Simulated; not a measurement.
# A Sn(100) slab cut from the Fd-3m phase: a line through an energy map, part 3 of 4

Aim: follow the energy of a Sn(100) slab cut from the Fd-3m phase (14 atoms in the cell) along one coordinate, height of Sn10 above its place in the flat dimer, with the other held at height of Sn9 above its place in the flat dimer = −0.771 Å.

DFT PBEsol, scalar-relativistic, plane waves, PAW. The steps go on from the part before.

**6. Grid point (−0.771 Å, 0.000 Å)**

input.yaml

```yaml
crystal:
  lattice:
    - [9.2511606991, 0.0, 0.0]
    - [0.0, 4.6255803495, 0.0]
    - [0.0, 0.0, 20.4076949379]
  atoms:
    - { symbol: Sn, position: [0.5, 0.0, 0.2457963278] }
    - { symbol: Sn, position: [0.0, 0.0, 0.2457963278] }
    - { symbol: Sn, position: [0.75, 0.0, 0.3259322579] }
    - { symbol: Sn, position: [0.25, 0.0, 0.3259322579] }
    - { symbol: Sn, position: [0.7560818154, 0.5, 0.4048217712] }
    - { symbol: Sn, position: [0.2417892736, 0.5, 0.4005291436] }
    - { symbol: Sn, position: [-0.001193641, 0.5, 0.4935665608] }
    - { symbol: Sn, position: [0.4955079168, 0.5, 0.4750340388] }
    - { symbol: Sn, position: [0.1603834109, 0.0, 0.5137577366] }
    - { symbol: Sn, position: [0.4606769995, 0.0, 0.5515376036] }
    - { symbol: H, position: [0.5092148627, 0.3035343313, 0.1962100729] }
    - { symbol: H, position: [0.5092148627, -0.3035343313, 0.1962100729] }
    - { symbol: H, position: [-0.0092148627, -0.3035343313, 0.1962100729] }
    - { symbol: H, position: [-0.0092148627, 0.3035343313, 0.1962100729] }
basis:
  ecutwfc: 420
kpoints:
  mp_grid: { grid: [3, 6, 1] }
hamiltonian:
  xc: pbesol
scf:
  occupations: { method: gaussian, width: 0.05 }
output:
  forces: true
  eigenvalues: true
relax:
  adjacent_minimum: "off"
  f_tol: 0.03
  max_steps: 30
  constraints: [{ sites: [0, 1, 2, 3, 10, 11, 12, 13] }, { sites: [8, 9], fix: z }]
efield:
  axis: 3
  dipole_correction: true
  ramp_width: 0.04
```

Launch:

```console
$ dft run input.yaml --threads 4 --pin off --max-ram 12288MiB --backend cpu --events-out ev --progress --plain --runs-dir out
```

The log of the run:

```text
Warning: RAYON_NUM_THREADS=4 ignored (pool sized by the plan → 4); use --threads N
Engine: dft, aarch64-unknown-linux-gnu
Pseudopotentials: kind: paw
Pseudopotential: Sn, paw, valence charge 14, recommended cutoff 420 eV (normal), Sn.paw
Pseudopotential: H, paw, valence charge 1, recommended cutoff 420 eV (normal), H.paw
Functional definition: PBEsol
  exchange = pbesol_x
  correlation = pbesol_c
Crystal: 14 atoms, lattice volume = 873.286 Å³
Basis set: ecut = 420 eV, 17101 PW (Γ), exchange–correlation on 128×64×288 points (8 copies of the dense FFT grid, shifted against one another)
Bands: 87, of which v1, the nominal top of the filled ones, is band 72 counted from 1 (71 counted from 0)
Symmetry: 2 space group operations
Space group: Pm (ITA 6), of the structure as read, at distance tolerance 9.6e-5 Å
k-points: 8 of 18 (time reversal used)
Non-local potential: Sn, projectors of the file, l = 0: 2, l = 1: 2, l = 2: 2, l = 3: 2
Non-local potential: H, projectors of the file, l = 0: 2, l = 1: 1
PAW form: soft (Blöchl's): semilocal exchange-correlation on the pseudo side does not see the compensation charge
PAW frozen core: Sn, regenerated for the run's functional, and the local potential with it (the file was generated under x = pbe(κ = 0.804, μ = 0.2195149727645171), c = pbe(β = 0.06672455060314922))
PAW one-centre angular grid: Sn, 590 points (default); XC on 64 Gauss nodes
PAW one-centre angular grid: H, 110 points (default); XC on 64 Gauss nodes
Initial density: superposition of atomic densities (neutral atoms: chi_scale 0, normalization atom), corrected by the library's trained network
Initial wavefunctions: pseudopotential atomic-orbital guess
Functional: x = pbesol(κ = 0.804, μ = 0.12345679012345678), c = pbesol(β = 0.046)
SCF iter   1: F=—  HF=-59556.456662 eV  |F-HF|=—  |Δ(HF+E_count)|=         —  Δρ=2.94e-3  dr2=3.22e-1  ethr=1.77e-3  p=0.025 e·Å  D=5.22e-3 V/Å  ΔV_dip=-0.11 eV  dr2_dipole=4.28e-2  V_vac-E_F(+/−)=4.40/4.50 eV  ⟨swp⟩=7.5  Hψ=2906  notcnv=0  defer=20
efield: sawtooth ramp at fractional position 0.8539 (placed from the atoms, in the widest stretch of the axis that holds none; the zero of the levels goes with the place), width 0.0400; the density the first Hamiltonian is built on has a dipole p = 0.025 e·Å; the dipole correction subtracts the counter field D = 5.22e-3 V/Å, which shifts the + side's vacuum level by -0.11 eV against the − side's; the planar-averaged density in the ramp window peaks in size at 1.0e-5 e/Å³
preconditioner: auto → Resta (q_TF=auto, 2.020 Å⁻¹)  ε∞=1.6  [insulator: Δε(μ)=0.252 eV  Ē_g=18.800 eV  σ=0.050 eV  W_gap=1.00  n_scr=130 (ndim 8)  ℏωp=15.1 eV  f_vac=0.556  D(μ)=0.01/eV (n_scr^D=0)  ε∞_Penn≈1.6  vacuum switching on, ρ_ref=2.6e-2 e/Å³]
SCF iter   2: F=—  HF=-59556.536398 eV  |F-HF|=—  |Δ(HF+E_count)|=   7.97e-2  Δρ=2.54e-3  dr2=1.10e0  ethr=2.23e-4  p=0.227 e·Å  D=4.70e-2 V/Å  ΔV_dip=-0.96 eV  dr2_dipole=5.45e-1  V_vac-E_F(+/−)=3.99/4.95 eV  ⟨swp⟩=3.5  Hψ=1498  notcnv=0  defer=71  recentre
SCF iter   3: F=—  HF=-59556.419166 eV  |F-HF|=—  |Δ(HF+E_count)|=   1.17e-1  Δρ=1.68e-3  dr2=1.37e-1  ethr=2.23e-4  p=0.005 e·Å  D=1.00e-3 V/Å  ΔV_dip=-0.02 eV  dr2_dipole=4.70e-2  V_vac-E_F(+/−)=4.36/4.39 eV  ⟨swp⟩=3.8  Hψ=843  notcnv=0  defer=71
SCF iter   4: F=—  HF=-59556.401930 eV  |F-HF|=—  |Δ(HF+E_count)|=   1.72e-2  Δρ=6.81e-4  dr2=5.09e-3  ethr=9.54e-5  p=0.051 e·Å  D=1.06e-2 V/Å  ΔV_dip=-0.22 eV  dr2_dipole=2.40e-4  V_vac-E_F(+/−)=4.25/4.46 eV  ⟨swp⟩=2.1  Hψ=854  notcnv=0  defer=71
SCF iter   5: F=—  HF=-59556.402415 eV  |F-HF|=—  |Δ(HF+E_count)|=   4.85e-4  Δρ=2.68e-4  dr2=7.46e-4  ethr=3.54e-6  p=0.043 e·Å  D=8.86e-3 V/Å  ΔV_dip=-0.18 eV  dr2_dipole=1.80e-5  V_vac-E_F(+/−)=4.24/4.42 eV  ⟨swp⟩=3.0  Hψ=1228  notcnv=0  defer=71
SCF iter   6: F=—  HF=-59556.402653 eV  |F-HF|=—  |Δ(HF+E_count)|=   2.38e-4  Δρ=9.48e-5  dr2=9.92e-5  ethr=5.18e-7  p=0.039 e·Å  D=8.07e-3 V/Å  ΔV_dip=-0.16 eV  dr2_dipole=2.11e-6  V_vac-E_F(+/−)=4.24/4.41 eV  ⟨swp⟩=2.0  Hψ=736  notcnv=0  defer=71
SCF iter   7: F=-59556.402711 eV  HF=-59556.402720 eV  |F-HF|=8.62e-6  |Δ(HF+E_count)|=   6.69e-5  Δρ=2.88e-5  dr2=1.89e-5  ethr=1.56e-8  p=0.038 e·Å  D=7.96e-3 V/Å  ΔV_dip=-0.16 eV  dr2_dipole=1.36e-9  V_vac-E_F(+/−)=4.24/4.40 eV  ⟨swp⟩=17.2  Hψ=4115  notcnv=0
SCF 1 converged in 7 iterations: F = -59556.402711 eV  dr2 = 1.89e-5
relax step   1: F+E_penalty+E_count = -59556.40271109 eV  Δ(F+E_penalty+E_count) = +0.000e0 eV  max|allowed force component| = 4.885e-1 eV/Å  Δτ_max = 0.0000 Å  (7 SCF iters, dr2 threshold 2.25e-5 eV, accepted)
Initial density: handed on by an earlier stage of this run
Initial wavefunctions: those handed on with the density
iter 1 solved again at ethr=1.55e-5 eV; its pass at ethr=3.10e-3 eV (dr2=2.24e-2 eV) is discarded
SCF iter   1: F=—  HF=-59556.390815 eV  |F-HF|=—  |Δ(HF+E_count)|=         —  Δρ=1.66e-3  dr2=2.28e-2  ethr=1.55e-5  p=0.038 e·Å  D=7.96e-3 V/Å  ΔV_dip=-0.16 eV  dr2_dipole=7.38e-5  V_vac-E_F(+/−)=4.25/4.41 eV  ⟨swp⟩=2.0  Hψ=2488  notcnv=0  defer=66
efield: sawtooth ramp at fractional position 0.8539 (handed on by an earlier solve), width 0.0400; the density the first Hamiltonian is built on has a dipole p = 0.038 e·Å; the dipole correction subtracts the counter field D = 7.96e-3 V/Å, which shifts the + side's vacuum level by -0.16 eV against the − side's; the planar-averaged density in the ramp window peaks in size at 2.4e-6 e/Å³
preconditioner: auto → Resta (q_TF=auto, 2.020 Å⁻¹)  ε∞=1.6  [insulator: Δε(μ)=0.242 eV  Ē_g=18.838 eV  σ=0.050 eV  W_gap=1.00  n_scr=130 (ndim 8)  ℏωp=15.1 eV  f_vac=0.557  D(μ)=0.01/eV (n_scr^D=0)  ε∞_Penn≈1.6  vacuum switching on, ρ_ref=2.6e-2 e/Å³]
SCF iter   2: F=—  HF=-59556.386915 eV  |F-HF|=—  |Δ(HF+E_count)|=   3.90e-3  Δρ=8.71e-4  dr2=9.55e-3  ethr=1.55e-5  p=0.047 e·Å  D=9.65e-3 V/Å  ΔV_dip=-0.20 eV  dr2_dipole=1.62e-3  V_vac-E_F(+/−)=4.24/4.44 eV  ⟨swp⟩=2.0  Hψ=789  notcnv=0  defer=66
SCF iter   3: F=—  HF=-59556.388990 eV  |F-HF|=—  |Δ(HF+E_count)|=   2.08e-3  Δρ=5.99e-4  dr2=2.67e-2  ethr=6.63e-6  p=0.006 e·Å  D=1.30e-3 V/Å  ΔV_dip=-0.03 eV  dr2_dipole=1.28e-2  V_vac-E_F(+/−)=4.31/4.34 eV  ⟨swp⟩=2.0  Hψ=812  notcnv=0  defer=66
SCF iter   4: F=—  HF=-59556.387294 eV  |F-HF|=—  |Δ(HF+E_count)|=   1.70e-3  Δρ=2.91e-4  dr2=1.30e-2  ethr=6.63e-6  p=0.055 e·Å  D=1.14e-2 V/Å  ΔV_dip=-0.23 eV  dr2_dipole=6.23e-3  V_vac-E_F(+/−)=4.23/4.47 eV  ⟨swp⟩=2.0  Hψ=792  notcnv=0  defer=69
SCF iter   5: F=—  HF=-59556.385687 eV  |F-HF|=—  |Δ(HF+E_count)|=   1.61e-3  Δρ=1.08e-4  dr2=6.38e-4  ethr=6.63e-6  p=0.039 e·Å  D=8.07e-3 V/Å  ΔV_dip=-0.16 eV  dr2_dipole=3.06e-4  V_vac-E_F(+/−)=4.26/4.42 eV  ⟨swp⟩=1.2  Hψ=784  notcnv=0  defer=68
SCF iter   6: F=—  HF=-59556.385622 eV  |F-HF|=—  |Δ(HF+E_count)|=   6.51e-5  Δρ=3.42e-5  dr2=2.51e-5  ethr=4.43e-7  p=0.035 e·Å  D=7.27e-3 V/Å  ΔV_dip=-0.15 eV  dr2_dipole=8.29e-6  V_vac-E_F(+/−)=4.26/4.41 eV  ⟨swp⟩=2.0  Hψ=704  notcnv=0  defer=68
SCF iter   7: F=-59556.385621 eV  HF=-59556.385623 eV  |F-HF|=2.18e-6  |Δ(HF+E_count)|=   5.71e-7  Δρ=1.56e-5  dr2=4.18e-6  ethr=1.04e-8  p=0.034 e·Å  D=7.11e-3 V/Å  ΔV_dip=-0.15 eV  dr2_dipole=1.39e-8  V_vac-E_F(+/−)=4.27/4.41 eV  ⟨swp⟩=13.9  Hψ=3334  notcnv=0
SCF 2 converged in 7 iterations: F = -59556.385621 eV  dr2 = 4.18e-6
relax step   2: F+E_penalty+E_count = -59556.38562062 eV  Δ(F+E_penalty+E_count) = +1.709e-2 eV  max|allowed force component| = 6.208e-1 eV/Å  Δτ_max = 0.1293 Å  (7 SCF iters, dr2 threshold 1.49e-5 eV, rejected (line search))
SCF iter   1: F=—  HF=-59556.432368 eV  |F-HF|=—  |Δ(HF+E_count)|=         —  Δρ=9.83e-4  dr2=7.40e-3  ethr=5.15e-5  p=0.034 e·Å  D=7.11e-3 V/Å  ΔV_dip=-0.15 eV  dr2_dipole=5.87e-5  V_vac-E_F(+/−)=4.25/4.40 eV  ⟨swp⟩=5.0  Hψ=1950  notcnv=0  defer=69
efield: sawtooth ramp at fractional position 0.8539 (handed on by an earlier solve), width 0.0400; the density the first Hamiltonian is built on has a dipole p = 0.034 e·Å; the dipole correction subtracts the counter field D = 7.11e-3 V/Å, which shifts the + side's vacuum level by -0.15 eV against the − side's; the planar-averaged density in the ramp window peaks in size at 2.4e-6 e/Å³
preconditioner: auto → Resta (q_TF=auto, 2.020 Å⁻¹)  ε∞=1.6  [insulator: Δε(μ)=0.229 eV  Ē_g=18.838 eV  σ=0.050 eV  W_gap=1.00  n_scr=130 (ndim 8)  ℏωp=15.1 eV  f_vac=0.556  D(μ)=0.03/eV (n_scr^D=0)  ε∞_Penn≈1.6  vacuum switching on, ρ_ref=2.6e-2 e/Å³]
SCF iter   2: F=—  HF=-59556.431123 eV  |F-HF|=—  |Δ(HF+E_count)|=   1.24e-3  Δρ=5.09e-4  dr2=3.93e-3  ethr=5.14e-6  p=0.027 e·Å  D=5.53e-3 V/Å  ΔV_dip=-0.11 eV  dr2_dipole=1.05e-3  V_vac-E_F(+/−)=4.26/4.37 eV  ⟨swp⟩=2.0  Hψ=912  notcnv=0  defer=69
SCF iter   3: F=—  HF=-59556.432546 eV  |F-HF|=—  |Δ(HF+E_count)|=   1.42e-3  Δρ=4.17e-4  dr2=1.63e-2  ethr=2.73e-6  p=0.058 e·Å  D=1.21e-2 V/Å  ΔV_dip=-0.25 eV  dr2_dipole=8.18e-3  V_vac-E_F(+/−)=4.21/4.45 eV  ⟨swp⟩=2.0  Hψ=759  notcnv=0  defer=69  recentre
SCF iter   4: F=—  HF=-59556.430667 eV  |F-HF|=—  |Δ(HF+E_count)|=   1.88e-3  Δρ=1.47e-4  dr2=1.02e-3  ethr=2.73e-6  p=0.031 e·Å  D=6.36e-3 V/Å  ΔV_dip=-0.13 eV  dr2_dipole=4.31e-4  V_vac-E_F(+/−)=4.25/4.38 eV  ⟨swp⟩=2.0  Hψ=723  notcnv=0  defer=69
SCF iter   5: F=—  HF=-59556.430537 eV  |F-HF|=—  |Δ(HF+E_count)|=   1.29e-4  Δρ=6.28e-5  dr2=3.46e-5  ethr=7.10e-7  p=0.037 e·Å  D=7.58e-3 V/Å  ΔV_dip=-0.15 eV  dr2_dipole=1.50e-6  V_vac-E_F(+/−)=4.24/4.39 eV  ⟨swp⟩=2.0  Hψ=688  notcnv=0  defer=69
SCF iter   6: F=—  HF=-59556.430705 eV  |F-HF|=—  |Δ(HF+E_count)|=   1.67e-4  Δρ=1.83e-5  dr2=2.88e-6  ethr=2.40e-8  p=0.036 e·Å  D=7.51e-3 V/Å  ΔV_dip=-0.15 eV  dr2_dipole=1.68e-8  V_vac-E_F(+/−)=4.24/4.39 eV  ⟨swp⟩=2.0  Hψ=852  notcnv=0  defer=69
SCF iter   7: F=—  HF=-59556.430705 eV  |F-HF|=—  |Δ(HF+E_count)|=   2.26e-7  Δρ=7.20e-6  dr2=7.99e-7  ethr=2.00e-9  p=0.036 e·Å  D=7.53e-3 V/Å  ΔV_dip=-0.15 eV  dr2_dipole=3.18e-9  V_vac-E_F(+/−)=4.24/4.39 eV  ⟨swp⟩=2.4  Hψ=1110  notcnv=0  defer=69
SCF iter   8: F=—  HF=-59556.430705 eV  |F-HF|=—  |Δ(HF+E_count)|=   2.62e-8  Δρ=2.93e-6  dr2=1.31e-7  ethr=5.55e-10  p=0.036 e·Å  D=7.52e-3 V/Å  ΔV_dip=-0.15 eV  dr2_dipole=1.24e-11  V_vac-E_F(+/−)=4.24/4.39 eV  ⟨swp⟩=2.0  Hψ=744  notcnv=0  defer=69
SCF iter   9: F=-59556.430705 eV  HF=-59556.430705 eV  |F-HF|=3.13e-9  |Δ(HF+E_count)|=   1.23e-8  Δρ=1.06e-6  dr2=7.97e-9  ethr=6.94e-11  p=0.036 e·Å  D=7.52e-3 V/Å  ΔV_dip=-0.15 eV  dr2_dipole=7.08e-11  V_vac-E_F(+/−)=4.24/4.39 eV  ⟨swp⟩=13.5  Hψ=2900  notcnv=0
SCF 3 converged in 9 iterations: F = -59556.430705 eV  dr2 = 7.97e-9
relax step   3: F+E_penalty+E_count = -59556.43070496 eV  Δ(F+E_penalty+E_count) = -2.799e-2 eV  max|allowed force component| = 2.776e-2 eV/Å  Δτ_max = 0.0514 Å  (9 SCF iters, accepted)
SCF converged after 9 iterations
Free energy (F): -59556.430705 eV
Harris-Foulkes:  -59556.430705 eV  (|F-HF|=3.13e-9)
Internal energy: -59556.430675 eV  (E = F + TS)
E sigma→0 (E₀):  -59556.430690 eV
Entropy (-TS):   -0.000030 eV (-0.002 meV/atom)
Fermi energy:    0.460740 eV
Dipole field:    D = 0.007529 V/Å  (p = 0.036336 e·Å, saw-weighted, corrected)
Work function:   Φ+ = 4.2401 eV   Φ− = 4.3938 eV
Levels:          The Fermi level and band energies are counted from a zero that moves with the ramp; work functions are not
--- Per-component energies (eV) ---
  E_band       = -2272.066769
  E_kinetic    = 1926.946897
  E_local      = -69459.889677  (includes V_loc(G=0)·N_el)
  E_nonlocal   = -296.509575
  E_hartree    = 35066.988515
  E_xc         = -3820.316228
  E_vxc        = -1006.397030  (∫ρ·V_xc dr)
  E_paw        = -40665.105974  (= ΣΔE_a)
  E_vpaw       = -3569.774957  (= ΣTr[D̂ρ^β])
  E_aug_tail   = -0.004368  (compensation charges beyond the density's cutoff)
  E_efield     = 0.000137  (sawtooth field / dipole correction)
  E_vefield    = -0.410572  (∫n·V_field dr)
  E_ewald      = 17688.611201
  E_core_change = 2.848398  (= ΣΔE_core)
  E_smearing   = -0.000030  (= −TS)
  E_closure    = 0.000000  (closes the sum)
  Σ components = -59556.430705   (vs F -59556.430705, Δ=0.00e0)
--- Forces (eV/Å), atoms counted from 1 ---
  atom   1  Sn     0.02783131     0.00000000     0.19737850
  atom   2  Sn    -0.08792747     0.00000000     0.10634517
  atom   3  Sn     0.25088084     0.00000000    -0.30726445
  atom   4  Sn    -0.23957097     0.00000000    -0.78071433
  atom   5  Sn    -0.01467565     0.00000000    -0.00820575
  atom   6  Sn    -0.00140213     0.00000000     0.00411958
  atom   7  Sn     0.02775669     0.00000000     0.01852586
  atom   8  Sn     0.01741933     0.00000000     0.01501098
  atom   9  Sn    -0.01429927     0.00000000    -0.00481713
  atom  10  Sn    -0.00814354     0.00000000     0.74795408
  atom  11  H     -0.02191157    -0.01451419     0.01235731
  atom  12  H     -0.02191157     0.01451419     0.01235731
  atom  13  H      0.04297308     0.03606697    -0.00654439
  atom  14  H      0.04297308    -0.03606697    -0.00654439
  max |Σ_I F_I| component: 4.17e-5 eV/Å
--- Band table (eV; the first three rows and the last of 8) ---
  k-point 0: bands = ["-21.4394", "-21.4223", "-21.3935", "-21.3559", "-21.3351", "-21.2181", "-21.2146", "-21.1858", "-21.1440", "-21.1233", "-21.1132", "-21.1015", "-21.0808", "-21.0573", "-21.0261", "-21.0240", "-21.0147", "-20.9927", "-20.9906", "-20.9790", "-20.9555", "-20.9277", "-20.9085", "-20.8948", "-20.8769", "-20.8666", "-20.8654", "-20.8516", "-20.8104", "-20.8067", "-20.7724", "-20.7684", "-20.7566", "-20.7557", "-20.7353", "-20.7327", "-20.7298", "-20.7065", "-20.6782", "-20.6645", "-20.6436", "-20.6212", "-20.5979", "-20.5795", "-20.5452", "-20.5307", "-20.5239", "-20.5168", "-20.4571", "-20.3891", "-10.0971", "-9.0751", "-8.6154", "-8.1983", "-7.8919", "-7.4282", "-5.8316", "-5.1042", "-4.0517", "-3.6156", "-2.8717", "-2.3111", "-1.8895", "-1.7874", "-1.7757", "-1.5671", "-0.9589", "-0.8766", "-0.6736", "-0.3595", "-0.2564", "-0.1634", "0.5693", "0.9495", "1.1300", "1.4371", "1.6765", "1.9815", "2.6203", "2.8399", "3.3182", "3.3385", "3.5074", "3.7315", "3.9267", "4.3193", "4.5461"]
  k-point 1: bands = ["-21.4493", "-21.4182", "-21.3940", "-21.3440", "-21.3346", "-21.2304", "-21.2134", "-21.1875", "-21.1643", "-21.1202", "-21.1163", "-21.0906", "-21.0869", "-21.0488", "-21.0346", "-21.0194", "-21.0042", "-20.9844", "-20.9808", "-20.9740", "-20.9545", "-20.9214", "-20.9116", "-20.8961", "-20.8810", "-20.8753", "-20.8617", "-20.8466", "-20.8372", "-20.8085", "-20.7816", "-20.7684", "-20.7573", "-20.7535", "-20.7450", "-20.7285", "-20.7193", "-20.7030", "-20.6766", "-20.6544", "-20.6416", "-20.6183", "-20.5968", "-20.5783", "-20.5433", "-20.5325", "-20.5203", "-20.5110", "-20.4724", "-20.3808", "-9.9118", "-8.9289", "-8.4476", "-8.0156", "-7.7659", "-7.3287", "-5.9172", "-5.4012", "-4.3613", "-3.9324", "-3.1581", "-2.7377", "-2.5193", "-2.2772", "-1.9167", "-1.6719", "-1.5567", "-1.2382", "-0.9874", "-0.8106", "-0.3743", "0.2881", "1.1244", "1.3512", "1.5260", "1.7300", "2.1970", "2.7078", "2.8108", "3.1517", "3.3366", "3.5339", "3.6269", "3.8691", "4.1967", "4.2323", "4.3066"]
  k-point 2: bands = ["-21.4598", "-21.4055", "-21.3919", "-21.3437", "-21.3339", "-21.2391", "-21.2149", "-21.1938", "-21.1762", "-21.1325", "-21.1182", "-21.0945", "-21.0843", "-21.0498", "-21.0268", "-21.0219", "-21.0082", "-20.9714", "-20.9670", "-20.9493", "-20.9348", "-20.9248", "-20.9111", "-20.9013", "-20.8985", "-20.8709", "-20.8682", "-20.8524", "-20.8299", "-20.8276", "-20.7937", "-20.7781", "-20.7609", "-20.7476", "-20.7381", "-20.7236", "-20.7153", "-20.6976", "-20.6779", "-20.6519", "-20.6344", "-20.6149", "-20.5964", "-20.5754", "-20.5385", "-20.5329", "-20.5177", "-20.5154", "-20.4599", "-20.3847", "-9.3769", "-8.5830", "-7.9878", "-7.5319", "-7.4264", "-7.3555", "-6.1979", "-6.0812", "-5.1896", "-4.8481", "-3.8718", "-3.6746", "-2.7943", "-2.5471", "-2.4812", "-1.9362", "-1.5174", "-1.4521", "-1.0748", "-0.7587", "-0.3725", "-0.2709", "0.8805", "1.1375", "1.6634", "1.9452", "2.3305", "2.8494", "2.9522", "3.0990", "3.5931", "3.8433", "4.0161", "4.3004", "4.6011", "4.8414", "4.9589"]
  k-point 7: bands = ["-21.4623", "-21.3957", "-21.3879", "-21.3469", "-21.3436", "-21.2407", "-21.2103", "-21.2050", "-21.1630", "-21.1564", "-21.1275", "-21.0980", "-21.0624", "-21.0546", "-21.0280", "-21.0164", "-21.0069", "-20.9724", "-20.9550", "-20.9527", "-20.9415", "-20.9236", "-20.9095", "-20.8944", "-20.8835", "-20.8741", "-20.8595", "-20.8454", "-20.8442", "-20.8177", "-20.8177", "-20.7888", "-20.7607", "-20.7505", "-20.7314", "-20.7192", "-20.7086", "-20.7050", "-20.6837", "-20.6463", "-20.6431", "-20.6038", "-20.5995", "-20.5725", "-20.5336", "-20.5325", "-20.5251", "-20.5140", "-20.4275", "-20.4064", "-8.5033", "-8.4552", "-8.0121", "-7.9125", "-7.7669", "-6.3594", "-6.1622", "-6.0117", "-5.7439", "-5.6144", "-4.4233", "-4.2593", "-2.7691", "-2.3509", "-2.1112", "-1.9281", "-1.8542", "-1.5034", "-1.4633", "-1.3264", "-1.0087", "-0.3744", "0.8098", "1.2897", "1.8241", "2.2186", "2.6786", "2.9416", "3.0863", "3.3449", "3.5561", "3.7735", "3.8471", "4.2340", "4.5732", "4.8306", "5.0012"]
--- Relaxed structure (3 steps of the walk, 2 accepted, 0 SCFs on fresh bases) ---
  F+E_penalty+E_count = -59556.43070496 eV   max|allowed force component| = 2.776e-2 eV/Å
  atoms:
    - { symbol: Sn, position: [0.49999999999999994, 0.0, 0.24579632780000002] }
    - { symbol: Sn, position: [0.0, 0.0, 0.24579632780000002] }
    - { symbol: Sn, position: [0.75, 0.0, 0.3259322579] }
    - { symbol: Sn, position: [0.24999999999999997, 0.0, 0.3259322579] }
    - { symbol: Sn, position: [0.7561659443422658, 0.49999999999999994, 0.4033241836829478] }
    - { symbol: Sn, position: [0.2449689612111439, 0.49999999999999994, 0.40031162889384714] }
    - { symbol: Sn, position: [-0.0063081187684583435, 0.49999999999999994, 0.4925850651988411] }
    - { symbol: Sn, position: [0.49902271971422285, 0.49999999999999994, 0.4755149033818256] }
    - { symbol: Sn, position: [0.16183904854537884, 0.0, 0.5137577366] }
    - { symbol: Sn, position: [0.45537076484185884, 0.0, 0.5515376036] }
    - { symbol: H, position: [0.5092148627, 0.3035343313, 0.1962100729] }
    - { symbol: H, position: [0.5092148627, -0.3035343313, 0.1962100729] }
    - { symbol: H, position: [-0.0092148627, -0.3035343313, 0.1962100729] }
    - { symbol: H, position: [-0.0092148627, 0.3035343313, 0.1962100729] }
```

Wall time 65 s (4 threads of Arm Neoverse V1, shared host); peak memory 1.8 GiB.

The steps of the relaxation:

| step | energy from step 1 (eV/cell) | largest force component (eV/Å) |
| --- | --- | --- |
| 1 | 0.0000 | 0.4885 |
| 2 | 0.0171 | 0.6208 |
| 3 | -0.0280 | 0.0278 |

Step 1 is the start. Step 2 was tried and not accepted.

This gives gap on the mesh 0.23 eV (a mesh can miss band crossings, so it may be none); dipole along +c 0.036 e·Å per cell.

(Part 3 of 4 ends here.)
